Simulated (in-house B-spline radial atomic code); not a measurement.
**Db⁶⁵⁺: excited configurations**

Wanted: excitation energies of Db⁶⁵⁺ as differences of total energies (ΔSCF).

The numbers are computed with in-house B-spline radial atomic code version 1 (Dirac-Hartree-Fock, average of configuration, Fermi nucleus, basis-set limit), except any that are marked as measured or tabulated.

**1. The atom as given**

- element: dubnium (Z = 105)
- charge: +65
- electrons: 40
- configuration: [Kr] 4d4
- Hamiltonian: Dirac-Coulomb
- nucleus: Fermi, rms radius 5.960 fm

Outer shells as boxes (Hund's rule):

[Kr] 4d4
```
[Kr] core
4d [↑ ][↑ ][↑ ][↑ ][  ]
```

The boxes draw the filling by Hund's rule, which heavy ions in jj coupling don't follow; these runs average over all states of the configuration.

Settings, as recorded:

```ini
Z = 105
electrons = 40.0
configuration = [Kr] 4d4
hamiltonian = dirac
method = hf
spin_polarised = False
nucleus = fermi
rms_radius = 5.959947587995139
mass_number = 268
atomic_mass = 268.125669
speed_of_light = 137.035999084
```

The reference is known from an earlier run: -36124.535447 hartree in all. Up to eight levels, counted from the top:

| orbital | occupation | energy (eV) | <r> (bohr) |
| --- | --- | --- | --- |
| 3p3/2 | 4 | -10032.5 | 0.1302 |
| 3d3/2 | 4 | -9358.79 | 0.1115 |
| 3d5/2 | 6 | -9013.19 | 0.1173 |
| 4s1/2 | 2 | -5767.51 | 0.2395 |
| 4p1/2 | 2 | -5551.23 | 0.2342 |
| 4p3/2 | 4 | -4923.70 | 0.2641 |
| 4d3/2 | 1.6 | -4626.03 | 0.2510 |
| 4d5/2 | 2.4 | -4508.96 | 0.2588 |

**2. Configuration [Ar] 3d9 4s2 4p6 4d4 5f1**

Settings: those of step 1 with these lines changed.

```diff
@@ -2,3 +2,3 @@
 electrons = 40.0
-configuration = [Kr] 4d4
+configuration = [Ar] 3d9 4s2 4p6 4d4 5f1
 hamiltonian = dirac
```

Results of the run (chosen fields of its result record, rounded):

```text
{
  "status": "converged",
  "iterations": 8,
  "energy [hartree]": {"total": -35883.2694012, "kinetic": 49154.8004384, "nuclear": -90690.8099858, "coulomb": 6069.90756907, "exact_exchange": -417.167422964},
  "breit [hartree]": {"gaunt": 65.49259, "retardation": -6.573917, "frequency_dependence": -1.906116},
  "qed [hartree]": {"self_energy": 62.08617, "uehling": -19.47136, "wichmann_kroll": 1.179065},
  "recoil [hartree]": 0.04094132,
  "total_with_corrections [hartree]": -35782.4220301,
  "orbitals [hartree, bohr; first row names the columns]": [
    ["name", "occ", "eps", "<r>"],
    ["1s1/2", 2.0, -6106.6459, 0.01106],
    ["2s1/2", 2.0, -1332.1727, 0.045407],
    ["2p1/2", 2.0, -1295.4946, 0.035938],
    ["2p3/2", 4.0, -1016.486, 0.048018],
    ["3s1/2", 2.0, -458.11499, 0.11776],
    ["3p1/2", 2.0, -441.65718, 0.10953],
    ["3p3/2", 4.0, -372.32738, 0.12976],
    ["3d3/2", 3.6, -348.30279, 0.11097],
    ["3d5/2", 5.4, -335.47261, 0.11665],
    ["4s1/2", 2.0, -213.86613, 0.23821],
    ["4p1/2", 2.0, -205.99193, 0.2328],
    ["4p3/2", 4.0, -182.61021, 0.26249],
    ["4d3/2", 1.6, -171.82252, 0.24915],
    ["4d5/2", 2.4, -167.44159, 0.25695],
    ["5f5/2", 0.42857, -95.094977, 0.42855],
    ["5f7/2", 0.57143, -94.456163, 0.43236]
  ],
  "sum_r [bohr^k]": {"-1": 864.1867, "1": 5.817891, "2": 1.367037},
  "energy_minus_base [hartree]": 241.266046,
  "energy_minus_base_with_corrections [hartree]": 240.808796
}
```

Run time: 0.53 s. Hardware: 1 thread, shared host.

energy_minus_base is the energy less that of the reference run.

**3. Run with [Ar] 3d10 4s2 4p5 4d4 8d1**

Settings: those of step 2 with these lines changed.

```diff
@@ -2,3 +2,3 @@
 electrons = 40.0
-configuration = [Ar] 3d9 4s2 4p6 4d4 5f1
+configuration = [Ar] 3d10 4s2 4p5 4d4 8d1
 hamiltonian = dirac
```

Result record:

```text
{
  "status": "converged",
  "iterations": 8,
  "energy [hartree]": {"total": -35973.1702408, "kinetic": 49210.5730516, "nuclear": -90868.1416673, "coulomb": 6107.58707298, "exact_exchange": -423.188698011},
  "breit [hartree]": {"gaunt": 65.68558, "retardation": -6.587509, "frequency_dependence": -1.891561},
  "qed [hartree]": {"self_energy": 62.01391, "uehling": -19.45476, "wichmann_kroll": 1.177901},
  "recoil [hartree]": 0.04091519,
  "total_with_corrections [hartree]": -35872.1857656,
  "orbitals [hartree, bohr; first row names the columns]": [
    ["name", "occ", "eps", "<r>"],
    ["1s1/2", 2.0, -6104.6517, 0.01106],
    ["2s1/2", 2.0, -1329.9026, 0.045417],
    ["2p1/2", 2.0, -1293.2132, 0.035948],
    ["2p3/2", 4.0, -1014.2598, 0.048044],
    ["3s1/2", 2.0, -457.2472, 0.118],
    ["3p1/2", 2.0, -440.68063, 0.10987],
    ["3p3/2", 4.0, -371.7136, 0.13024],
    ["3d3/2", 4.0, -347.09532, 0.1114],
    ["3d5/2", 6.0, -334.36378, 0.11713],
    ["4s1/2", 2.0, -214.11945, 0.23882],
    ["4p1/2", 1.6667, -206.42533, 0.2334],
    ["4p3/2", 3.3333, -183.22311, 0.26303],
    ["4d3/2", 1.6, -172.27248, 0.24997],
    ["4d5/2", 2.4, -167.93432, 0.2577],
    ["8d3/2", 0.4, -37.47764, 1.2765],
    ["8d5/2", 0.6, -37.049398, 1.2918]
  ],
  "sum_r [bohr^k]": {"-1": 865.8752, "1": 6.549601, "2": 2.9577},
  "energy_minus_base [hartree]": 151.365206,
  "energy_minus_base_with_corrections [hartree]": 151.045061
}
```

It took 0.49 s on 1 thread, shared host.

**4. [Kr] 4d3 6f1**

Settings: those of step 3 with these lines changed.

```diff
@@ -2,3 +2,3 @@
 electrons = 40.0
-configuration = [Ar] 3d10 4s2 4p5 4d4 8d1
+configuration = [Kr] 4d3 6f1
 hamiltonian = dirac
```

Result record:

```text
{
  "status": "converged",
  "iterations": 8,
  "energy [hartree]": {"total": -36021.8087081, "kinetic": 49290.3932125, "nuclear": -91029.4960368, "coulomb": 6143.79449037, "exact_exchange": -426.500374188},
  "breit [hartree]": {"gaunt": 65.86793, "retardation": -6.610486, "frequency_dependence": -1.90714},
  "qed [hartree]": {"self_energy": 62.0666, "uehling": -19.46398, "wichmann_kroll": 1.178621},
  "recoil [hartree]": 0.04094589,
  "total_with_corrections [hartree]": -35920.6362142,
  "orbitals [hartree, bohr; first row names the columns]": [
    ["name", "occ", "eps", "<r>"],
    ["1s1/2", 2.0, -6103.3293, 0.01106],
    ["2s1/2", 2.0, -1328.9864, 0.04542],
    ["2p1/2", 2.0, -1292.2543, 0.035948],
    ["2p3/2", 4.0, -1013.367, 0.048043],
    ["3s1/2", 2.0, -456.42086, 0.118],
    ["3p1/2", 2.0, -439.87549, 0.10979],
    ["3p3/2", 4.0, -370.91045, 0.1301],
    ["3d3/2", 4.0, -346.23846, 0.11141],
    ["3d5/2", 6.0, -333.50667, 0.11714],
    ["4s1/2", 2.0, -213.56083, 0.23891],
    ["4p1/2", 2.0, -205.5987, 0.23359],
    ["4p3/2", 4.0, -182.39948, 0.26333],
    ["4d3/2", 1.2, -171.63704, 0.25009],
    ["4d5/2", 1.8, -167.30164, 0.25786],
    ["6f5/2", 0.42857, -64.859886, 0.67144],
    ["6f7/2", 0.57143, -64.499215, 0.676]
  ],
  "sum_r [bohr^k]": {"-1": 867.4121, "1": 5.938121, "2": 1.620255},
  "energy_minus_base [hartree]": 102.726739,
  "energy_minus_base_with_corrections [hartree]": 102.594612
}
```

Wall time 0.63 s (1 thread, shared host).

**5. [Kr] 4d3 7s1**

Settings: those of step 4 with these lines changed.

```diff
@@ -2,3 +2,3 @@
 electrons = 40.0
-configuration = [Kr] 4d3 6f1
+configuration = [Kr] 4d3 7s1
 hamiltonian = dirac
```

Result record:

```text
{
  "status": "converged",
  "iterations": 8,
  "energy [hartree]": {"total": -36013.0210472, "kinetic": 49293.817375, "nuclear": -91007.4197917, "coulomb": 6127.01324453, "exact_exchange": -426.431875027},
  "breit [hartree]": {"gaunt": 65.89601, "retardation": -6.61247, "frequency_dependence": -1.906687},
  "qed [hartree]": {"self_energy": 62.11168, "uehling": -19.47881, "wichmann_kroll": 1.179444},
  "recoil [hartree]": 0.04095652,
  "total_with_corrections [hartree]": -35911.7909271,
  "orbitals [hartree, bohr; first row names the columns]": [
    ["name", "occ", "eps", "<r>"],
    ["1s1/2", 2.0, -6103.6814, 0.01106],
    ["2s1/2", 2.0, -1329.432, 0.04542],
    ["2p1/2", 2.0, -1292.6721, 0.03595],
    ["2p3/2", 4.0, -1013.8071, 0.048045],
    ["3s1/2", 2.0, -456.89242, 0.11799],
    ["3p1/2", 2.0, -440.33664, 0.10978],
    ["3p3/2", 4.0, -371.36407, 0.13009],
    ["3d3/2", 4.0, -346.69661, 0.11141],
    ["3d5/2", 6.0, -333.96417, 0.11713],
    ["4s1/2", 2.0, -213.96627, 0.23883],
    ["4p1/2", 2.0, -205.99571, 0.23352],
    ["4p3/2", 4.0, -182.77834, 0.26324],
    ["4d3/2", 1.2, -172.02107, 0.24998],
    ["4d5/2", 1.8, -167.68162, 0.25774],
    ["7s1/2", 1.0, -55.864945, 0.8872]
  ],
  "sum_r [bohr^k]": {"-1": 867.2022, "1": 6.150102, "2": 1.981802},
  "energy_minus_base [hartree]": 111.5144,
  "energy_minus_base_with_corrections [hartree]": 111.439899
}
```

Wall time 0.68 s (1 thread, shared host).

**6. [Ar] 3d9 4s2 4p6 4d4 5d1**

Settings: those of step 5 with these lines changed.

```diff
@@ -2,3 +2,3 @@
 electrons = 40.0
-configuration = [Kr] 4d3 7s1
+configuration = [Ar] 3d9 4s2 4p6 4d4 5d1
 hamiltonian = dirac
```

Result record:

```text
{
  "status": "converged",
  "iterations": 8,
  "energy [hartree]": {"total": -35890.0755137, "kinetic": 49164.1430848, "nuclear": -90705.8368299, "coulomb": 6068.8729886, "exact_exchange": -417.254757241},
  "breit [hartree]": {"gaunt": 65.54555, "retardation": -6.582277, "frequency_dependence": -1.9068},
  "qed [hartree]": {"self_energy": 62.08851, "uehling": -19.471, "wichmann_kroll": 1.179044},
  "recoil [hartree]": 0.04092253,
  "total_with_corrections [hartree]": -35789.1815609,
  "orbitals [hartree, bohr; first row names the columns]": [
    ["name", "occ", "eps", "<r>"],
    ["1s1/2", 2.0, -6106.4998, 0.01106],
    ["2s1/2", 2.0, -1332.1024, 0.04541],
    ["2p1/2", 2.0, -1295.4007, 0.03594],
    ["2p3/2", 4.0, -1016.427, 0.048022],
    ["3s1/2", 2.0, -458.18656, 0.11777],
    ["3p1/2", 2.0, -441.7178, 0.10954],
    ["3p3/2", 4.0, -372.40048, 0.12977],
    ["3d3/2", 3.6, -348.36207, 0.11097],
    ["3d5/2", 5.4, -335.53851, 0.11666],
    ["4s1/2", 2.0, -213.93965, 0.23818],
    ["4p1/2", 2.0, -206.06791, 0.23275],
    ["4p3/2", 4.0, -182.67305, 0.26245],
    ["4d3/2", 1.6, -171.89981, 0.24894],
    ["4d5/2", 2.4, -167.51696, 0.25673],
    ["5d3/2", 0.4, -102.70986, 0.4402],
    ["5d5/2", 0.6, -100.74981, 0.44969]
  ],
  "sum_r [bohr^k]": {"-1": 864.3298, "1": 5.832049, "2": 1.380202},
  "energy_minus_base [hartree]": 234.459934,
  "energy_minus_base_with_corrections [hartree]": 234.049265
}
```

Run time: 0.56 s. Hardware: 1 thread, shared host.

Radial density 4πr²n(r) and radial functions P(r) = rR(r):

| r (bohr) | 4πr²n | 3d5/2 | 4d5/2 | 5d5/2 |
| --- | --- | --- | --- | --- |
| 0.00107 | 52.64 | 0.0001 | 0.0001 | 0.0001 |
| 0.00157 | 78.27 | 0.0004 | 0.0003 | 0.0002 |
| 0.00231 | 110.7 | 0.0012 | 0.0008 | 0.0006 |
| 0.00339 | 145.0 | 0.0034 | 0.0023 | 0.0017 |
| 0.00497 | 171.6 | 0.0098 | 0.0067 | 0.0048 |
| 0.00730 | 178.1 | 0.0275 | 0.0189 | 0.0134 |
| 0.0107 | 163.2 | 0.0745 | 0.0511 | 0.0361 |
| 0.0157 | 153.1 | 0.1920 | 0.1312 | 0.0924 |
| 0.0231 | 180.0 | 0.4622 | 0.3125 | 0.2192 |
| 0.0339 | 207.7 | 0.9937 | 0.6565 | 0.4561 |
| 0.0498 | 174.4 | 1.8370 | 1.1489 | 0.7805 |
| 0.0730 | 166.2 | 2.7288 | 1.4745 | 0.9400 |
| 0.107 | 180.2 | 2.9915 | 0.9464 | 0.4317 |
| 0.157 | 93.92 | 2.1290 | -0.7481 | -0.7766 |
| 0.231 | 75.28 | 0.8099 | -2.2059 | -1.0667 |
| 0.339 | 32.09 | 0.1281 | -1.6743 | 0.7970 |
| 0.498 | 4.778 | 0.0057 | -0.4236 | 1.8022 |
| 0.730 | 0.3693 | 0.0000 | -0.0259 | 0.6241 |
| 1.07 | 0.001267 | 0.0000 | -0.0002 | 0.0377 |
| 1.57 | 3.900e-08 | 0.0000 | 0.0000 | 0.0002 |

Clear maxima of the radial density (full grid of the record): 0.0073, 0.034, 0.088 bohr.

**7. Energies above the reference**

| net move | configuration | energy above the reference (eV) | with Breit, QED, recoil (eV) | largest <r> (bohr) |
| --- | --- | --- | --- | --- |
| 4d → 6f | [Kr] 4d3 6f1 | 2795.34 | 2791.74 | 0.676 |
| 4d → 7s | [Kr] 4d3 7s1 | 3034.46 | 3032.43 | 0.887 |
| 4p → 8d | [Ar] 3d10 4s2 4p5 4d4 8d1 | 4118.86 | 4110.15 | 1.29 |
| 3d → 5d | [Ar] 3d9 4s2 4p6 4d4 5d1 | 6379.98 | 6368.80 | 0.450 |
| 3d → 5f | [Ar] 3d9 4s2 4p6 4d4 5f1 | 6565.18 | 6552.74 | 0.432 |

Quantum defects of the promoted electron, δ = n − ζ/√(−2ε) with ζ = 66 and ε its orbital energy in hartree:

| promotion | δ |
| --- | --- |
| 4d → 6f | 0.196 |
| 4d → 7s | 0.756 |
| 4p → 8d | 0.350 |
| 3d → 5d | 0.368 |
| 3d → 5f | 0.205 |

**Reading.** The energies run from 2795.34 eV (4d → 6f) to 6565.18 eV (3d → 5f). 2 of them lie more than 2 % above the ionisation threshold that Koopmans' theorem gives (4508.96 eV), where such states can decay by emitting an electron. Of those tabulated, the defect is largest for 7s (0.76) and least for 6f (0.20); at this charge much of the defect is relativistic. Two partly filled shells share a symmetry and can mix in the average, which may lower the energy, for: 4p → 8d; 3d → 5d; 3d → 5f. These are averages over configurations, without correlation, not spectroscopic levels.
